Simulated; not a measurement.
# ZrH2 (triplet): one geometry, many settings

Aim: run ZrH2 (triplet) at one geometry under a spread of methods and options, and see what each costs and gives.

Computed with an electronic-structure code, Gaussian basis. Level: the settings change from run to run.

29 further runs of the same task are left out: 9 for a known fault of the program, 9 that didn't finish, 11 set aside as unsound or not needed. Runs told in other sessions of the task aren't counted.

## 1. What is computed

The geometry is a PBE0/def2-TZVP stationary point (not a proven minimum). No spin-orbit coupling is included. Elements past krypton take def2 core potentials.

3 atoms, charge 0, spin multiplicity 3.

Atoms are counted from 1 here; the program's logs count them from 0.

Bond lengths: Zr1–H2 1.963 Å, Zr1–H3 1.963 Å. Angles: H2–Zr1–H3 180.0°.

## 2. CCSDT(Q)/def2-mTZVP

The input, in.yaml:

```yaml
crystal:
  periodic: [false, false, false]
  atoms:
    - {symbol: Zr, position_ang: [0.000000, 0.000000, 0.000000]}
    - {symbol: H, position_ang: [0.000000, 0.000000, -1.963300]}
    - {symbol: H, position_ang: [0.000000, 0.000000, 1.963300]}
basis:
  gaussian: {orbitals: def2-mTZVP}
magnetization: {spin_polarized: true, initial_magnetization: 2}
hamiltonian: {xc: {name: PBE}}
correlation: {method: ccsdt_q, electrons: outside_noble_gas}
```

Started as:

```bash
> dft run in.yaml --threads 1 --pin off --events-out ev --progress --plain --max-ram 2393MiB
```

Standard output, cut to the lines that bear on the results:

```text
Functional definition: PBE
  name "PBE"
  cite "Perdew, Burke & Ernzerhof, Phys. Rev. Lett. 77, 3865 (1996) doi:10.1103/PhysRevLett.77.3865"
  parent pbe
[...]
783 factors; integrals over basis functions are off by at most 2.0e-7 eV
[...]
mean field -1308.37969231 eV, -48.0820668407 hartree, gradient 6.6e-7 eV, S^2 2.001808; 10 other end points of the search recorded, 0 dependent functions left out
4 core orbitals not correlated: weight in the atoms' cores, before any rotation towards them, 0.999 or more for the frozen orbitals, at most 0.001 for the correlated occupied ones
reference -1294.59278961 eV, -47.5754075116 hartree; 4, 2 occupied and 31, 33 virtual orbitals, 783 factors
second order -1.12658861 eV of doubles, -0.18731425 eV of singles
cycle   1  -1.54373150 eV  change   -2.3e-1 eV  update   5.1e-2
[...]
cycle  18  -1.73815775 eV  change    3.8e-7 eV  update   4.3e-7
perturbative correction -0.00095242 eV, -0.0000350009 hartree
Total energy: -1296.33189978 eV, -47.6393186315 hartree
```

It took 23 s on 1 thread of Arm Neoverse V1, shared host.

From the report: ⟨S²⟩ of the determinant 2.002 (pure triplet: 2.00); correlation -1.7391 eV; T1 0.031; largest double amplitude 0.04. The orbitals are Kohn-Sham ones, so correlation energy and T1 don't compare with those on Hartree-Fock orbitals.

## 3. CISD/def2-TZVPP

The input, in.yaml:

```yaml
crystal:
  periodic: [false, false, false]
  atoms:
    - {symbol: Zr, position_ang: [0.000000, 0.000000, 0.000000]}
    - {symbol: H, position_ang: [0.000000, 0.000000, -1.963300]}
    - {symbol: H, position_ang: [0.000000, 0.000000, 1.963300]}
basis:
  gaussian: {orbitals: def2-TZVPP}
magnetization: {spin_polarized: false, initial_magnetization: 2}
hamiltonian: {pseudopotentials: {relativity: scalar}}
correlation: {active_space: {ras: {orbitals: [2, 2, 76], electrons: 6, max_holes: 2, max_particles: 2}, fixed_orbitals: true}}
```

Same command.

Standard output, cut to the lines that bear on the results:

```text
Functional definition: HF
  name "HF"
  cite "Fock, Z. Phys. 61, 126 (1930) doi:10.1007/BF01340294"
  parent pbe
[...]
520 factors; integrals over basis functions are off by at most 1.3e-3 eV
[...]
mean field -1295.12585314 eV, -47.5949972351 hartree, gradient 2.0e-6 eV, S^2 2.000000; 23 other end points of the search recorded, 0 dependent functions left out
reference -1295.12585314 eV, -47.5949972351 hartree; 8, 6 occupied and 76, 78 virtual orbitals, 520 factors
state -1297.62799162 eV, -47.6869491281 hartree
Total energy: -1297.62799162 eV, -47.6869491281 hartree
Relativity: scalar
```

Wall time 7 s (1 thread of Arm Neoverse V1, shared host).

From the report: 33,238 determinants.

## 4. CCSDT on ROHF/def2-SVP

The input, in.yaml:

```yaml
crystal:
  periodic: [false, false, false]
  atoms:
    - {symbol: Zr, position_ang: [0.000000, 0.000000, 0.000000]}
    - {symbol: H, position_ang: [0.000000, 0.000000, -1.963300]}
    - {symbol: H, position_ang: [0.000000, 0.000000, 1.963300]}
basis:
  gaussian: {orbitals: def2-SVP}
magnetization: {spin_polarized: false, initial_magnetization: 2}
correlation: {method: ccsdt, electrons: outside_noble_gas}
scf: {lower_state_search: full}
```

Same command.

Standard output, cut to the lines that bear on the results:

```text
Functional definition: HF
  name "HF"
  cite "Fock, Z. Phys. 61, 126 (1930) doi:10.1007/BF01340294"
  parent pbe
[...]
735 factors; integrals over basis functions are off by at most 1.8e-7 eV
[...]
mean field -1294.71098902 eV, -47.5797512597 hartree, gradient 8.3e-7 eV, S^2 2.000000; 34 other end points of the search recorded, 0 dependent functions left out
[...]
determinant -1294.71098902 eV, -47.5797512597 hartree, with singles and doubles -1296.79308039 eV, -47.6562667063 hartree
determinant -1294.04997267 eV, -47.5554593572 hartree, with singles and doubles -1296.15550224 eV, -47.6328361415 hartree
determinant -1293.92040292 eV, -47.5506977565 hartree, with singles and doubles -1296.06078195 eV, -47.6293552351 hartree
determinant -1293.88164654 eV, -47.5492734859 hartree, with singles and doubles -1296.00944812 eV, -47.6274687518 hartree
determinant -1293.48073440 eV, -47.5345402365 hartree, with singles and doubles -1295.75634932 eV, -47.6181675422 hartree
determinant -1293.23094138 eV, -47.5253605122 hartree, with singles and doubles -1295.50301507 eV, -47.6088576804 hartree
determinant -1291.45875279 eV, -47.4602337830 hartree, with singles and doubles -1293.52278490 eV, -47.5360855638 hartree
determinant -1291.44271957 eV, -47.4596445729 hartree, with singles and doubles -1293.51689907 eV, -47.5358692634 hartree
4 core orbitals not correlated: weight in the atoms' cores, before any rotation towards them, 0.999 or more for the frozen orbitals, at most 0.001 for the correlated occupied ones
reference -1294.71098902 eV, -47.5797512597 hartree; 4, 2 occupied and 33, 35 virtual orbitals, 735 factors
second order -1.57513990 eV of doubles, -0.01036006 eV of singles
cycle   1  -1.93042048 eV  change   -3.4e-1 eV  update   5.2e-2
[...]
cycle  18  -2.12654628 eV  change    7.8e-8 eV  update   4.1e-7
Total energy: -1296.83753530 eV, -47.6579003941 hartree
```

Wall time 9.5 s (1 thread of Arm Neoverse V1, shared host).

From the report: correlation -2.1265 eV; T1 0.015; largest double amplitude 0.05.

## 5. CCSDT(Q)/B/def2-mTZVP

Changes to in.yaml since step 4:

```diff
@@ -7,5 +7,5 @@
 basis:
-  gaussian: {orbitals: def2-SVP}
+  gaussian: {orbitals: def2-mTZVP}
 magnetization: {spin_polarized: false, initial_magnetization: 2}
-correlation: {method: ccsdt, electrons: outside_noble_gas}
-scf: {lower_state_search: full}
+hamiltonian: {xc: {name: PBE}}
+correlation: {method: ccsdt_q_b, electrons: outside_noble_gas}
```

Launched as before.

Standard output, cut to the lines that bear on the results:

```text
Functional definition: PBE
  name "PBE"
  cite "Perdew, Burke & Ernzerhof, Phys. Rev. Lett. 77, 3865 (1996) doi:10.1103/PhysRevLett.77.3865"
  parent pbe
[...]
783 factors; integrals over basis functions are off by at most 2.0e-7 eV
[...]
mean field -1308.36814668 eV, -48.0816425467 hartree, gradient 2.0e-6 eV, S^2 2.000000; 13 other end points of the search recorded, 0 dependent functions left out
[...]
4 core orbitals not correlated: weight in the atoms' cores, before any rotation towards them, 0.999 or more for the frozen orbitals, at most 0.001 for the correlated occupied ones
reference -1294.55764884 eV, -47.5741161122 hartree; 4, 2 occupied and 31, 33 virtual orbitals, 783 factors
second order -1.13373590 eV of doubles, -0.19648568 eV of singles
cycle   1  -1.56318110 eV  change   -2.4e-1 eV  update   5.2e-2
[...]
cycle  18  -1.75919231 eV  change    3.4e-7 eV  update   4.4e-7
perturbative correction -0.00095927 eV, -0.0000352527 hartree
Total energy: -1296.31780042 eV, -47.6388004898 hartree
```

Run time: 21 s. Hardware: 1 thread of Arm Neoverse V1, shared host.

From the report: correlation -1.7602 eV; T1 0.032; largest double amplitude 0.05. The orbitals are Kohn-Sham ones, so correlation energy and T1 don't compare with those on Hartree-Fock orbitals.

## 6. CISD/def2-TZVP

The input, in.yaml:

```yaml
crystal:
  periodic: [false, false, false]
  atoms:
    - {symbol: Zr, position_ang: [0.000000, 0.000000, 0.000000]}
    - {symbol: H, position_ang: [0.000000, 0.000000, -1.963300]}
    - {symbol: H, position_ang: [0.000000, 0.000000, 1.963300]}
basis:
  gaussian: {orbitals: def2-TZVP}
magnetization: {spin_polarized: false, initial_magnetization: 2}
correlation: {active_space: {ras: {orbitals: [2, 2, 44], electrons: 6, max_holes: 2, max_particles: 2}, fixed_orbitals: true}}
output: {forces: true}
```

Launched as before.

Standard output, cut to the lines that bear on the results:

```text
Functional definition: HF
  name "HF"
  cite "Fock, Z. Phys. 61, 126 (1930) doi:10.1007/BF01340294"
  parent pbe
[...]
466 factors; integrals over basis functions are off by at most 1.4e-3 eV
[...]
mean field -1295.06386674 eV, -47.5927192767 hartree, gradient 9.8e-7 eV, S^2 2.000000; 23 other end points of the search recorded, 0 dependent functions left out
reference -1295.06386674 eV, -47.5927192767 hartree; 8, 6 occupied and 44, 46 virtual orbitals, 466 factors
state -1297.20132088 eV, -47.6712692677 hartree
[...]
Total energy: -1297.20132088 eV, -47.6712692677 hartree
Atom 0 at     0.000000     0.000000     0.000000 Å, force    -0.000000     0.000000     0.000000 eV/Å
Atom 1 at     0.000000     0.000000    -1.963300 Å, force     0.000000     0.000000    -0.061733 eV/Å
Atom 2 at     0.000000     0.000000     1.963300 Å, force     0.000000    -0.000000     0.061733 eV/Å
Dipole moment:    -0.000000     0.000000    -0.000000 e Å
```

Wall time 4.3 s (1 thread of Arm Neoverse V1, shared host).

From the report: 12,216 determinants.

## 7. CCSDT(Q) on ROHF/def2-mTZVP

The input, in.yaml:

```yaml
crystal:
  periodic: [false, false, false]
  atoms:
    - {symbol: Zr, position_ang: [0.000000, 0.000000, 0.000000]}
    - {symbol: H, position_ang: [0.000000, 0.000000, -1.963300]}
    - {symbol: H, position_ang: [0.000000, 0.000000, 1.963300]}
basis:
  gaussian: {orbitals: def2-mTZVP}
magnetization: {spin_polarized: false, initial_magnetization: 2}
hamiltonian: {pseudopotentials: {relativity: scalar}}
correlation: {method: ccsdt_q, electrons: outside_noble_gas}
output: {forces: true}
```

The command is unchanged.

Standard output, cut to the lines that bear on the results:

```text
Functional definition: HF
  name "HF"
  cite "Fock, Z. Phys. 61, 126 (1930) doi:10.1007/BF01340294"
  parent pbe
[...]
783 factors; integrals over basis functions are off by at most 2.0e-7 eV
[...]
mean field -1294.83042784 eV, -47.5841405556 hartree, gradient 2.7e-6 eV, S^2 2.000000; 28 other end points of the search recorded, 0 dependent functions left out
[...]
determinant -1294.83042784 eV, -47.5841405556 hartree, with singles and doubles -1296.28329081 eV, -47.6375322848 hartree
determinant -1294.22789016 eV, -47.5619977042 hartree, with singles and doubles -1295.69815054 eV, -47.6160287767 hartree
determinant -1294.07679966 eV, -47.5564452308 hartree, with singles and doubles -1295.53914986 eV, -47.6101856095 hartree
determinant -1294.06432464 eV, -47.5559867823 hartree, with singles and doubles -1295.55987740 eV, -47.6109473325 hartree
[...]
4 core orbitals not correlated: weight in the atoms' cores, before any rotation towards them, 0.999 or more for the frozen orbitals, at most 0.001 for the correlated occupied ones
reference -1294.83042784 eV, -47.5841405556 hartree; 4, 2 occupied and 31, 33 virtual orbitals, 783 factors
second order -1.01714013 eV of doubles, -0.01083130 eV of singles
cycle   1  -1.28767798 eV  change   -2.6e-1 eV  update   5.5e-2
[...]
cycle  19  -1.50296311 eV  change    1.2e-7 eV  update   2.8e-7
perturbative correction -0.00090528 eV, -0.0000332685 hartree
[...]
Total energy: -1296.33429623 eV, -47.6394066994 hartree
Relativity: scalar
Atom 0 at     0.000000     0.000000     0.000000 Å, force    -0.000000     0.000000    -0.000000 eV/Å
Atom 1 at     0.000000     0.000000    -1.963300 Å, force    -0.000000    -0.000000    -0.397614 eV/Å
Atom 2 at     0.000000     0.000000     1.963300 Å, force     0.000000     0.000000     0.397614 eV/Å
Dipole moment:    -0.000000     0.000000    -0.000000 e Å
```

It took 48 s on 1 thread of Arm Neoverse V1, shared host; peak memory 0.62 GiB.

From the report: correlation -1.5039 eV; T1 0.018; largest double amplitude 0.05.

## 8. All runs side by side

| level | correlated | functions | energy (eV) | time |
| --- | --- | --- | --- | --- |
| CCSDT(Q)/def2-mTZVP (on PBE orbitals) | outside noble gas | 39 | -1296.3319 | 23 s |
| CISD/def2-TZVPP (relativity set) | outside noble gas | 84 | -1297.6280 | 7 s |
| CCSDT on ROHF/def2-SVP | outside noble gas | 41 | -1296.8375 | 9.5 s |
| CCSDT(Q)/B/def2-mTZVP (on PBE orbitals) | outside noble gas | 39 | -1296.3178 | 21 s |
| CISD/def2-TZVP | outside noble gas | 52 | -1297.2013 | 4.3 s |
| CCSDT(Q) on ROHF/def2-mTZVP (relativity set) | outside noble gas | 39 | -1296.3343 | 48 s |

## 9. What came out

| quantity | value |
| --- | --- |
| runs | 6 |
| quickest | CISD/def2-TZVP, 4.3 s |
| slowest | CCSDT(Q) on ROHF/def2-mTZVP (relativity set), 48 s |

What this shows: Total energies in different bases, with other cores or another treatment of relativity can't be set against each other. CCSDT(Q) on ROHF/def2-mTZVP (relativity set) took 11 times as long as CISD/def2-TZVP; the jobs differ in more than the method.
